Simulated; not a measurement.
# MnHg (Pm-3m): which electronic and magnetic state is lowest, part 2 of 2

Which start takes MnHg (Pm-3m) lowest in energy?

DFT LDA, scalar-relativistic, plane waves, PAW. Earlier steps stand in the parts before.

### 5 Antiferromagnetic, doubled cell, propagation vector (1/2, 1/2, 1/2)

input.yaml

```yaml
crystal:
  lattice:
    - [3.3150005801, 0.0, 3.3150005801]
    - [0.0, 3.3150005801, 3.3150005801]
    - [0.0, 0.0, 6.6300011602]
  atoms:
    - { symbol: Mn, position: [0.5, 0.5, 0.75], spin: 3.5 }
    - { symbol: Hg, position: [0.0, 0.0, 0.0] }
    - { symbol: Mn, position: [0.5, 0.5, 0.25], spin: -3.5 }
    - { symbol: Hg, position: [0.0, 0.0, 0.5] }
basis:
  ecutwfc: 420
  ecutrho_ratio: 4
kpoints:
  mp_grid: { grid: [10, 10, 5] }
hamiltonian:
  xc: lda
scf:
  occupations: { method: gaussian, width: 0.05 }
output:
  forces: true
  stress: true
  eigenvalues: true
  populations: true
magnetization:
  spin_polarized: true
```

Launch:

```sh
$ dft run input.yaml --threads 4 --pin off --max-ram 9216MiB --backend cpu --events-out ev --progress --plain --runs-dir out
```

Output (excerpt; [...] marks lines left out):

```text
Warning: RAYON_NUM_THREADS=4 ignored (pool sized by the plan → 4); use --threads N
[...]
Pseudopotentials: kind: paw
Pseudopotential: Mn, paw, valence charge 15, recommended cutoff 420 eV (normal), Mn.paw
Pseudopotential: Hg, paw, valence charge 20, recommended cutoff 420 eV (normal), Hg.paw
Functional definition: SPW92
[...]
Crystal: 4 atoms, lattice volume = 72.859 Å³
Basis set: ecut = 420 eV, 1411 PW (Γ)
Bands: 47, of which v1, the nominal top of the filled ones, is band 35 counted from 1 (34 counted from 0)
Symmetry: 48 space group operations
Space group: Fm-3m (ITA 225), of the structure as read, at distance tolerance 4.2e-5 Å
Magnetic group: BNS 225.121 (UNI 1623), of the structure as read, at distance tolerance 4.2e-5 Å
k-points: 28 of 500
[...]
Starting moments: Σ|m| = 7 μB on 2 of 4 sites
Starting magnetic order: antiferromagnet; a translation exchanges its spin sublattices: spin-degenerate at every k-point
[...]
WARN: an SCF from ferromagnetic starting moments (-3.74, 0.00, -3.74, 0.00 Bohr magnetons, atom by atom) was not made, by what the run has read of turns of its moments that order reads lower: the deck asks for what bars it, or types moments that do (magnetization.spin_polarized, in the [...]
Per-site moments (μB) at R_I (Å): [(3.786446767311083, 1.1842358203197847), (-4.3035560414553486e-7, 1.1842358203197847), (-3.7864126989119757, 1.1842358203197847), (-4.3035560383303004e-7, 1.1842358203197847)]
Free energy (F): -34725.458475 eV
[...]
E sigma→0 (E₀):  -34725.457101 eV
Entropy (-TS):   -0.002747 eV (-0.687 meV/atom)
Fermi energy:    15.747055 eV
[...]
--- Forces (eV/Å), atoms counted from 1 ---
  atom   1  Mn    -0.00000000     0.00000000     0.00000000
  atom   2  Hg    -0.00000000     0.00000000     0.00000000
  atom   3  Mn     0.00000000    -0.00000000    -0.00000000
  atom   4  Hg     0.00000000     0.00000000    -0.00000000
[...]
--- Stress (GPa, compression-positive) ---
      -10.830245      -0.000000      -0.000000
       -0.000000     -10.830245       0.000000
        0.000000       0.000000     -10.830245
  P = ⅓ Tr σ = -10.8302 GPa (-108.302 kbar)
--- Band table (eV; the first three rows and the last of 56) ---
[...]
--- Löwdin populations: 4 sites ---
  site symbol       q [e]    m [muB]
     0     Mn     14.8293     3.9563
     1     Hg     19.3732    -0.0000
     2     Mn     14.8294    -3.9562
     3     Hg     19.3732    -0.0000
  spilling = 0.022786 (of n_electrons = 70.000000)
```

Caution: the run may have ended on a state that is not the lowest.

Wall time 5.7 s (4 threads of Arm Neoverse V1, shared host); peak memory 0.51 GiB.

Result: volume 18.215 Å³/atom, pressure -10.83 GPa, metallic, spin moments in the atoms' spheres Mn 3.79, -3.79 μB.

Spin moments on the atoms, as numbers (without spin–orbit coupling a common turn of all moments is arbitrary):

```tsv
atom	x (μB)	y (μB)	z (μB)
Mn1	0.00	0.00	3.79
Mn3	0.00	0.00	-3.79
```

### 6 Small parallel starting moments

input.yaml

```yaml
crystal:
  lattice:
    - [3.3150005801, 0.0, 0.0]
    - [0.0, 3.3150005801, 0.0]
    - [0.0, 0.0, 3.3150005801]
  atoms:
    - { symbol: Mn, position: [0.5, 0.5, 0.5], spin: 0.5 }
    - { symbol: Hg, position: [0.0, 0.0, 0.0] }
basis:
  ecutwfc: 420
  ecutrho_ratio: 4
kpoints:
  mp_grid: { grid: [10, 10, 10] }
hamiltonian:
  xc: lda
scf:
  occupations: { method: gaussian, width: 0.05 }
output:
  forces: true
  stress: true
  eigenvalues: true
  populations: true
magnetization:
  spin_polarized: true
```

Launch:

```sh
$ dft run input.yaml --threads 4 --pin off --max-ram 9216MiB --backend cpu --events-out ev --progress --plain --runs-dir out
```

Output (excerpt; [...] marks lines left out):

```text
Warning: RAYON_NUM_THREADS=4 ignored (pool sized by the plan → 4); use --threads N
[...]
Pseudopotentials: kind: paw
Pseudopotential: Mn, paw, valence charge 15, recommended cutoff 420 eV (normal), Mn.paw
Pseudopotential: Hg, paw, valence charge 20, recommended cutoff 420 eV (normal), Hg.paw
Functional definition: SPW92
[...]
Crystal: 2 atoms, lattice volume = 36.429 Å³
Basis set: ecut = 420 eV, 739 PW (Γ)
Bands: 22, of which v1, the nominal top of the filled ones, is band 18 counted from 1 (17 counted from 0)
Symmetry: 48 space group operations
Space group: Pm-3m (ITA 221), of the structure as read, at distance tolerance 3.3e-5 Å
Magnetic group: BNS 221.92 (UNI 1594), of the structure as read, at distance tolerance 3.3e-5 Å
k-points: 56 of 1000
[...]
Starting moments: Σ|m| = 0.5 μB on 1 of 2 sites
[...]
Absolute magnetization: 4.0015 μB (∫|ρ↑−ρ↓|, with the PAW one-centre terms)
Spin contamination: 0.1185 ħ² per cell (⟨S²⟩ above its minimum at these occupations)
Per-site moments (μB) at R_I (Å): [(3.753930064261646, 1.1842358203197847), (-0.024378571250696805, 1.1842358203197847)]
Free energy (F): -17362.620370 eV
[...]
E sigma→0 (E₀):  -17362.618488 eV
Entropy (-TS):   -0.003764 eV (-1.882 meV/atom)
Fermi energy:    15.765315 eV
[...]
--- Forces (eV/Å), atoms counted from 1 ---
  atom   1  Mn     0.00000000     0.00000000    -0.00000000
  atom   2  Hg    -0.00000000     0.00000000    -0.00000000
[...]
--- Stress (GPa, compression-positive) ---
       -9.857231       0.000000       0.000000
        0.000000      -9.857231       0.000000
        0.000000       0.000000      -9.857231
  P = ⅓ Tr σ = -9.8572 GPa (-98.572 kbar)
--- Band table (eV; the first three rows and the last of 112) ---
[... band rows left out ...]
[...]
--- Löwdin populations: 2 sites ---
  site symbol       q [e]    m [muB]
     0     Mn     14.8632     3.9080
     1     Hg     19.3442     0.0057
  spilling = 0.022646 (of n_electrons = 35.000000)
```

It took 2.4 s on 4 threads of Arm Neoverse V1, shared host; peak memory 0.37 GiB.

Result: volume 18.215 Å³/atom, pressure -9.86 GPa, no gap, spin moments in the atoms' spheres Mn 3.75 μB.

The typed moments are small, but the first cycle already holds 3.7 μB per cell: the program filled the open shells as in the free atom, so this is no test of a weak start.

### 7 The magnetic starts side by side

Energies have the smearing extrapolated to zero.

| start | from the base state (meV/atom) | gap (eV) | pressure (GPa) | moments in spheres (μB) |
| --- | --- | --- | --- | --- |
| ferromagnetic | 0.0 | metal | -9.86 | Mn 3.75 |
| no spin polarisation | 596.5 | metal | -24.33 | none |
| antiferromagnetic, doubled cell, propagation vector (0, 0, 1/2) | -25.1 | metal | -10.03 | Mn 3.77, -3.77 |
| antiferromagnetic, doubled cell, propagation vector (0, 1/2, 1/2) | 31.6 | metal | -8.70 | Mn 3.79, -3.79 |
| antiferromagnetic, doubled cell, propagation vector (1/2, 1/2, 1/2) | -55.0 | metal | -10.83 | Mn 3.79, -3.79 |
| small parallel starting moments | 0.0 | metal | -9.86 | Mn 3.75 |

Propagation vectors are in units of the typed cell's reciprocal vectors.

### 8 Results

This closing draws on all 2 parts.

```
             quantity                                                                value
lowest magnetic start  antiferromagnetic, doubled cell, propagation vector (1/2, 1/2, 1/2)
   next in this table                                                 29.9 meV/atom higher
```

The lowest state comes from the start «antiferromagnetic, doubled cell, propagation vector (1/2, 1/2, 1/2)»; the next lies 29.9 meV/atom higher. At this cell, forbidding spin polarisation costs 652 meV/atom. Only a few orders and starts were tried, so a lower state isn't excluded. Spin–orbit coupling is left out, though the cell holds Hg; in elements this heavy it can shift levels and gaps by tenths of an eV.
